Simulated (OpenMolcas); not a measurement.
# Yb⁴⁺: CASSCF and CASPT2 terms and fine-structure levels

Wanted: the level scheme of Yb⁴⁺ from active-space wave functions, then second-order correlation under several settings.

Program: OpenMolcas 26.06. Level of theory: state-averaged CASSCF and CASPT2, spin-orbit coupling by RASSI with atomic mean-field integrals. These are calculated values, not measurements, unless marked.

3 further runs of the same task are left out: 2 that didn't finish, 1 set aside as unsound or not needed.

## (1) Starting point

```
Species                           : Yb⁴⁺ (ytterbium, Z = 70, 66 electrons)
Basis                             : ANO-R2 [8s6p4d3f1g], 76 functions
Scalar Hamiltonian                : X2C, finite nucleus
Inactive shells                   : 1s 2s 2p 3s 3p 3d 4s 4p 4d 5s 5p
Active space                      : 12 electrons in 7 orbitals (4f)
Some configurations of this space : 4f12
Orbitals                          : optimised for each spin and parity, averaged over all roots
```

The outer shells:

4f12
```
4f [↑↓][↑↓][↑↓][↑↓][↑↓][↑ ][↑ ]
```

Each step is its own input file, run in one work folder so that later steps find the files of earlier ones. Labels, J, g values, rates, χT and fits are worked out afterwards by a script from the matrices that RASSI stores.

## (2) Basis and integrals

a.inp reads:

```
&GATEWAY
Coord
1

Yb 0.0 0.0 0.0
Basis=ANO-R2
Group=XYZ
NoMove
AngMom=0.0 0.0 0.0
AMFI
&SEWARD
```

Command:

```
$ OMP_NUM_THREADS=1 MOLCAS_MEM=2252 MOLCAS_PROJECT=a pymolcas a.inp > a.log
```

The program printed:

```text
Basis set label: YB.ANO-R...8S6P4D3F1G.

      Electronic valence basis set:
      ------------------
      Associated Effective Charge  70.000000 au
      Associated Actual Charge     70.000000 au
      Nuclear Model: Finite nucleus - Gaussian distribution
        Gaussian exponent, Xi/bohr**(-2):  1.53143E+08

      Shell  nPrim  nBasis  Cartesian Spherical Contaminant
         s      25       8        X
         p      20       6        X
         d      12       4                 X
         f      10       3                 X
         g       6       1                 X
                  Relativistic X2C integrals
                  Atomic mean-field integrals
```

## (3) An attempt that fails

a.inp reads:

```
&RASSCF
FileOrb=start.orb
Symmetry=2
Spin=3
nActEl=12 0 0
Inactive=15 12
Ras2=0 7
CIRoot=21 21 1
SDav=21
CIMx=300
Iter=59 100
PrWF=0.3
OrbListing=Nothing
MaxOrb=0
Atom
>>> COPY $Project.JobIph JOB001
```

It stopped with:

```text
--- RASSCF ---
Wave function specifications:
      -----------------------------

      Number of closed shell electrons          54
      Number of electrons in active shells      12
      Max number of holes in RAS1 space          0
      Max nr of electrons in RAS3 space          0
      Number of inactive orbitals               27
      Number of active orbitals                  7
      Number of secondary orbitals              42
      Spin quantum number                      1.0
      State symmetry                             2
Orbital specifications:
      -----------------------

      Symmetry species                           1   2
                                                ag  au
      Frozen orbitals                            0   0
      Inactive orbitals                         15  12
      Active orbitals                            0   7
      RAS1 orbitals                              0   0
      RAS2 orbitals                              0   7
      RAS3 orbitals                              0   0
      Secondary orbitals                        22  20
      Deleted orbitals                           0   0
      Number of basis functions                 37  39
      Number of CSFs                             0
      Number of root(s) required                21
 ************ ERROR ***********
  You can't ask for more roots
  than there are configurations
 ******************************
--- Stop Module: rasscf at  /rc=_RC_INPUT_ERROR_ ---
.####################.
.# User input error #.
.####################.
```

What is wrong: The state symmetry names the wrong parity for these configurations. No number of this attempt is used.

## (4) Reference wave functions, triplets of even parity, 21 roots

a.inp reads:

```
&RASSCF
FileOrb=start.orb
Symmetry=1
Spin=3
nActEl=12 0 0
Inactive=15 12
Ras2=0 7
CIRoot=21 21 1
SDav=21
CIMx=300
Iter=120 100
PrWF=0.3
OrbListing=Nothing
MaxOrb=0
Atom
>>> COPY $Project.JobIph JOB001
```

start.orb holds the contracted functions of the basis, ordered by shell, or the orbitals of the step before.

The program printed, cut to the lines that bear on the results:

```text
[...]
      Number of active orbitals                  7
[...]
      Spin quantum number                      1.0
[...]
      Active orbitals                            0   7
[...]
      Number of CSFs                            21
      Number of root(s) required                21
[...]
      Convergence after 10 iterations
[...]
      Natural orbitals and occupation numbers for root  1
      sym 2:   1.350118   1.350118   2.000000   1.734492   1.734492   1.915390   1.915390
      Natural orbitals and occupation numbers for root  2
      sym 2:   2.000000   1.336259   1.336259   1.793704   1.870036   1.870036   1.793704
      Natural orbitals and occupation numbers for root  3
      sym 2:   2.000000   1.377401   1.377401   1.954747   1.667852   1.667852   1.954747
::    RASSCF root number  1 Total energy: -14051.88033829
::    RASSCF root number  2 Total energy: -14051.88033829
::    RASSCF root number  3 Total energy: -14051.88033829
[...]
::    RASSCF root number 18 Total energy: -14051.84113397
::    RASSCF root number 19 Total energy: -14051.69738479
::    RASSCF root number 20 Total energy: -14051.69738479
::    RASSCF root number 21 Total energy: -14051.69738479
```

## (5) CASSCF: singlets of even parity, 28 roots

a.inp reads:

```
&RASSCF
FileOrb=start.orb
Symmetry=1
Spin=1
nActEl=12 0 0
Inactive=15 12
Ras2=0 7
CIRoot=28 28 1
SDav=28
CIMx=300
Iter=120 100
PrWF=0.3
OrbListing=Nothing
MaxOrb=0
Atom
>>> COPY $Project.JobIph JOB002
```

Command:

```
$ OMP_NUM_THREADS=1 MOLCAS_MEM=2252 MOLCAS_PROJECT=a pymolcas a.inp > a.log
```

The program printed, cut to the lines that bear on the results:

```text
[...]
      Number of active orbitals                  7
[...]
      Spin quantum number                      0.0
[...]
      Active orbitals                            0   7
[...]
      Number of CSFs                            28
      Number of root(s) required                28
[...]
      Convergence after  8 iterations
[...]
      Natural orbitals and occupation numbers for root  1
      sym 2:   1.987131   1.968651   1.230070   1.211546   1.999781   1.840835   1.761986
      Natural orbitals and occupation numbers for root  2
      sym 2:   1.982312   1.941837   1.794709   1.263630   1.953854   1.332577   1.731082
      Natural orbitals and occupation numbers for root  3
      sym 2:   1.993895   1.983378   1.898827   0.965335   1.877203   1.717570   1.563793
::    RASSCF root number  1 Total energy: -14051.83541080
::    RASSCF root number  2 Total energy: -14051.83541080
::    RASSCF root number  3 Total energy: -14051.83541080
[...]
::    RASSCF root number 25 Total energy: -14051.71269128
::    RASSCF root number 26 Total energy: -14051.71269128
::    RASSCF root number 27 Total energy: -14051.71269128
::    RASSCF root number 28 Total energy: -14051.47185153
```

## (6) State interaction with spin-orbit coupling

a.inp reads:

```
&RASSI
NrOfJobIphs=2 18 14
1 2 3 4 5 6 7 8 9 10 11 12 13 14 15 16 17 18
1 2 3 4 5 6 7 8 9 10 11 12 13 14
IphNames
JOB001
JOB002
EJob
SpinOrbit
DIPRint=1.0
SOCoupling=1000.0
Subsets=2
MEES
Property=10
'ANGMOM' 1 'ANGMOM' 2 'ANGMOM' 3 'MLTPL  1' 1 'MLTPL  1' 2 'MLTPL  1' 3
'AMFI' 1 'AMFI' 2 'AMFI' 3 'MLTPL  2' 6
SOProperty=3
'ANGMOM' 1 'ANGMOM' 2 'ANGMOM' 3
```

Command:

```
$ OMP_NUM_THREADS=1 MOLCAS_MEM=2252 MOLCAS_PROJECT=a pymolcas a.inp > a.log
```

The program printed:

```text
SPIN-FREE ENERGIES:
  (Shifted by EMIN (a.u.) =     -14051.8803382877)

 SF State       Relative EMIN(au)   Rel lowest level(eV)    D:o, cm**(-1)      L_eff

     1             0.0000000000        0.0000000000              0.0000         5.0
     2             0.0000000000        0.0000000000              0.0000         5.0
     3             0.0000000000        0.0000000000              0.0000         5.0
     4             0.0000000000        0.0000000000              0.0000         5.0
     5             0.0000000000        0.0000000000              0.0000         5.0
     6             0.0000000000        0.0000000000              0.0000         5.0
     7             0.0000000000        0.0000000000              0.0000         5.0
     8             0.0000000000        0.0000000000              0.0000         5.0
     9             0.0000000000        0.0000000000              0.0000         5.0
    10             0.0000000000        0.0000000000              0.0000         5.0
    11             0.0000000000        0.0000000000              0.0000         5.0
    12             0.0392043214        1.0668039314           8604.3540         3.0
    13             0.0392043214        1.0668039314           8604.3540         3.0
    14             0.0392043214        1.0668039314           8604.3540         3.0
    15             0.0392043214        1.0668039314           8604.3540         3.0
    16             0.0392043214        1.0668039314           8604.3540         3.0
    17             0.0392043214        1.0668039314           8604.3540         3.0
    18             0.0392043214        1.0668039314           8604.3540         3.0
    19             0.0449274853        1.2225391544           9860.4433         4.0
    20             0.0449274853        1.2225391544           9860.4433         4.0
    21             0.0449274853        1.2225391544           9860.4433         4.0
    22             0.0449274853        1.2225391544           9860.4433         4.0
    23             0.0449274853        1.2225391544           9860.4433         4.0
    24             0.0449274853        1.2225391544           9860.4433         4.0
    25             0.0449274853        1.2225391544           9860.4433         4.0
    26             0.0449274853        1.2225391544           9860.4433         4.0
    27             0.0449274853        1.2225391544           9860.4433         4.0
    28             0.1383247588        3.7640084378          30358.7754         2.0
    29             0.1383247588        3.7640084378          30358.7754         2.0
    30             0.1383247588        3.7640084378          30358.7754         2.0
    31             0.1383247588        3.7640084378          30358.7754         2.0
    32             0.1383247588        3.7640084378          30358.7754         2.0
     Dipole printing threshold changed to   1.00000000E+00
Eigenvalues of complex Hamiltonian:
   -----------------------------------
  (Shifted by EMIN (a.u.) =     -14051.8803382877)

 SO State       Relative EMIN(au)   Rel lowest level(eV)    D:o, cm**(-1)     J-value

     1            -0.0354653109        0.0000000000              0.0000         5.0
     2            -0.0354653109        0.0000000000              0.0000         5.4
     3            -0.0354653109        0.0000000000              0.0000         4.8
     4            -0.0354653109        0.0000000000              0.0000         4.9
     5            -0.0354653109        0.0000000000              0.0000         5.8
     6            -0.0354653109        0.0000000000              0.0000         2.4
     7            -0.0354653109        0.0000000000              0.0000         3.4
     8            -0.0354653109        0.0000000000              0.0000         4.6
     9            -0.0354653109        0.0000000000              0.0000         5.8
    10            -0.0354653109        0.0000000000              0.0000         4.5
    11            -0.0354653109        0.0000000000              0.0000         3.7
    12            -0.0354653109        0.0000000000              0.0000         5.6
    13            -0.0354653109        0.0000000000              0.0000         5.6
    14            -0.0036792488        0.8649428133           6976.2343         3.1
    15            -0.0036792488        0.8649428134           6976.2343         3.4
    16            -0.0036792488        0.8649428134           6976.2343         3.2
    17            -0.0036792488        0.8649428133           6976.2343         3.4
    18            -0.0036792488        0.8649428133           6976.2343         2.6
    19            -0.0036792488        0.8649428133           6976.2343         3.3
    20            -0.0036792488        0.8649428133           6976.2343         2.9
    21            -0.0036792488        0.8649428134           6976.2343         3.4
    22            -0.0036792488        0.8649428134           6976.2343         3.3
    23             0.0070930622        1.1580723283           9340.4832         4.4
    24             0.0070930622        1.1580723283           9340.4832         4.8
    25             0.0070930622        1.1580723283           9340.4832         2.2
    26             0.0070930622        1.1580723283           9340.4832         4.4
    27             0.0070930622        1.1580723283           9340.4832         4.2
    28             0.0070930622        1.1580723283           9340.4832         3.9
    29             0.0070930622        1.1580723283           9340.4832         3.3
    30             0.0070930622        1.1580723283           9340.4832         4.5
    31             0.0070930622        1.1580723283           9340.4832         4.3
    32             0.0070930622        1.1580723283           9340.4832         2.2
    33             0.0070930622        1.1580723283           9340.4832         4.8
    34             0.0321699519        1.8404492614          14844.2244         3.2
    35             0.0321699519        1.8404492613          14844.2244         2.8
    36             0.0321699519        1.8404492614          14844.2244         2.9
    37             0.0321699519        1.8404492614          14844.2244         3.2
    38             0.0321699519        1.8404492613          14844.2244         3.0
    39             0.0321699519        1.8404492613          14844.2244         2.9
    40             0.0321699519        1.8404492612          14844.2244         3.6
    41             0.0321699519        1.8404492613          14844.2244         3.7
Weights of the five most important spin-orbit-free states for each spin-orbit state.

 SO State  Total energy (au)           Spin-free states, spin, and weights
 -------------------------------------------------------------------------------------------------------
    1        -0.035465      11 1.0  0.3140    9 1.0  0.2632    5 1.0  0.1490    4 1.0  0.0651    2 1.0  0.0485
    2        -0.035465       9 1.0  0.3784   11 1.0  0.2994    6 1.0  0.1256    7 1.0  0.0708    4 1.0  0.0278
    3        -0.035465       9 1.0  0.3238   10 1.0  0.2241    5 1.0  0.1656    8 1.0  0.0985   11 1.0  0.0425
    4        -0.035465       3 1.0  0.2409    7 1.0  0.2333    2 1.0  0.1657    5 1.0  0.1318    1 1.0  0.0858
    5        -0.035465       6 1.0  0.3610    3 1.0  0.2635    2 1.0  0.1551    5 1.0  0.0726    7 1.0  0.0459
    6        -0.035465       8 1.0  0.3173    4 1.0  0.2763    1 1.0  0.1946    5 1.0  0.1382    2 1.0  0.0265
    7        -0.035465       8 1.0  0.4181    4 1.0  0.1809    9 1.0  0.1280    1 1.0  0.0898    7 1.0  0.0753
    8        -0.035465      10 1.0  0.3022   11 1.0  0.2435    5 1.0  0.2043    6 1.0  0.0564    4 1.0  0.0390
    9        -0.035465       6 1.0  0.4416    5 1.0  0.1394    3 1.0  0.1303    2 1.0  0.1270    4 1.0  0.0531
   10        -0.035465       7 1.0  0.3506    8 1.0  0.1910   10 1.0  0.1003    1 1.0  0.0785    3 1.0  0.0733
   11        -0.035465      10 1.0  0.3676    7 1.0  0.2505   11 1.0  0.1371    4 1.0  0.0595    8 1.0  0.0572
   12        -0.035465       2 1.0  0.2956    1 1.0  0.2751    3 1.0  0.1568    4 1.0  0.1530    6 1.0  0.0556
```

These steps took 8.6 s in all on 1 thread, shared host.

The roots that group into whole terms:

| configuration | term | E (cm-1) |
| --- | --- | --- |
| 4f12 | 3H | 0.0 |
| 4f12 | 3F | 8604 |
| 4f12 | 1G | 9860 |

Levels with spin-orbit coupling, from the RASSI matrices grouped by J:

| Configuration | Term | J | E (cm-1) | g | Leading % |
| --- | --- | --- | --- | --- | --- |
| 4f12 | 3H | 6 | 0.0 | 1.167 | 100 |
| 4f12 | 3F | 4 | 6976 | 1.115 | 55 |
| 4f12 | 3H | 5 | 9340 | 1.033 | 100 |
| 4f12 | 3H | 4 | 14844 | 0.969 | 57 |
| 4f12 | 3F | 3 | 17945 | 1.084 | 100 |
| 4f12 | 3F | 2 | 19499 | 0.714 | 86 |
| 4f12 | 1G | 4 | 24666 | 0.966 | 56 |

The table of levels holds 7 of 8 computed; the rest, higher up, is left out.

Orbitals of the lowest block:

| shell | space | energy (hartree) | mean occupation | ⟨r²⟩ (bohr²) |
| --- | --- | --- | --- | --- |
| 1s | inactive | -2267.3310 | 2.000 | 0.000516 |
| 2s | inactive | -390.7300 | 2.000 | 0.00813 |
| 2p | inactive | -345.2568 | 6.000 | 0.00665 |
| 3s | inactive | -91.8483 | 2.000 | 0.0533 |
| 3p | inactive | -77.8227 | 6.000 | 0.0538 |
| 3d | inactive | -60.2805 | 10.000 | 0.0451 |
| 4s | inactive | -20.8245 | 2.000 | 0.268 |
| 4p | inactive | -16.0984 | 6.000 | 0.303 |
| 4d | inactive | -9.6663 | 10.000 | 0.361 |
| 4f | RAS2 |  | 12.000 | 0.586 |
| 5s | inactive | -4.2719 | 2.000 | 1.58 |
| 5p | inactive | -2.9839 | 6.000 | 2.09 |

Transitions at CASSCF energies (vacuum wavelengths; branching counts decays inside the model space alone):

| upper | lower | type | λ (nm) | A (s-1) | branching % |
| --- | --- | --- | --- | --- | --- |
| 4f12 1G4 | 4f12 3H6 | E2 | 405.4 | 6.08e-03 | 0.0 |
| 4f12 1G4 | 4f12 3F4 | M1 | 565.3 | 2.11e+00 | 4.3 |
| 4f12 1G4 | 4f12 3F4 | E2 | 565.3 | 2.86e-05 | 0.0 |
| 4f12 1G4 | 4f12 3H5 | M1 | 652.5 | 3.73e+01 | 75.3 |
| 4f12 1G4 | 4f12 3H5 | E2 | 652.5 | 5.12e-04 | 0.0 |
| 4f12 3H4 | 4f12 3H6 | E2 | 673.7 | 1.78e-03 | 0.0 |
| 4f12 3F2 | 4f12 3F4 | E2 | 798.5 | 8.94e-04 | 0.8 |
| 4f12 3F3 | 4f12 3F4 | M1 | 911.7 | 1.88e+01 | 98.6 |
| 4f12 1G4 | 4f12 3H4 | M1 | 1018 | 9.41e+00 | 19.0 |
| 4f12 1G4 | 4f12 3H4 | E2 | 1018 | 1.21e-04 | 0.0 |
| 4f12 3H5 | 4f12 3H6 | M1 | 1071 | 2.17e+01 | 99.8 |
| 4f12 3H5 | 4f12 3H6 | E2 | 1071 | 5.00e-05 | 0.0 |
| 4f12 3F3 | 4f12 3H5 | E2 | 1162 | 3.04e-04 | 0.0 |
| 4f12 3H4 | 4f12 3F4 | M1 | 1271 | 6.49e+00 | 67.6 |
| 4f12 3H4 | 4f12 3F4 | E2 | 1271 | 3.70e-05 | 0.0 |
| 4f12 3F4 | 4f12 3H6 | E2 | 1433 | 5.67e-05 | 100.0 |
| 4f12 1G4 | 4f12 3F3 | M1 | 1488 | 7.34e-01 | 1.5 |
| 4f12 3H4 | 4f12 3H5 | M1 | 1817 | 3.10e+00 | 32.4 |
| 4f12 3F2 | 4f12 3H4 | E2 | 2148 | 1.08e-05 | 0.0 |
| 4f12 3F3 | 4f12 3H4 | M1 | 3225 | 2.61e-01 | 1.4 |
| 4f12 3H5 | 4f12 3F4 | M1 | 4230 | 3.81e-02 | 0.2 |
| 4f12 3F2 | 4f12 3F3 | M1 | 6434 | 1.16e-01 | 99.2 |

[end of part 1 of 2]
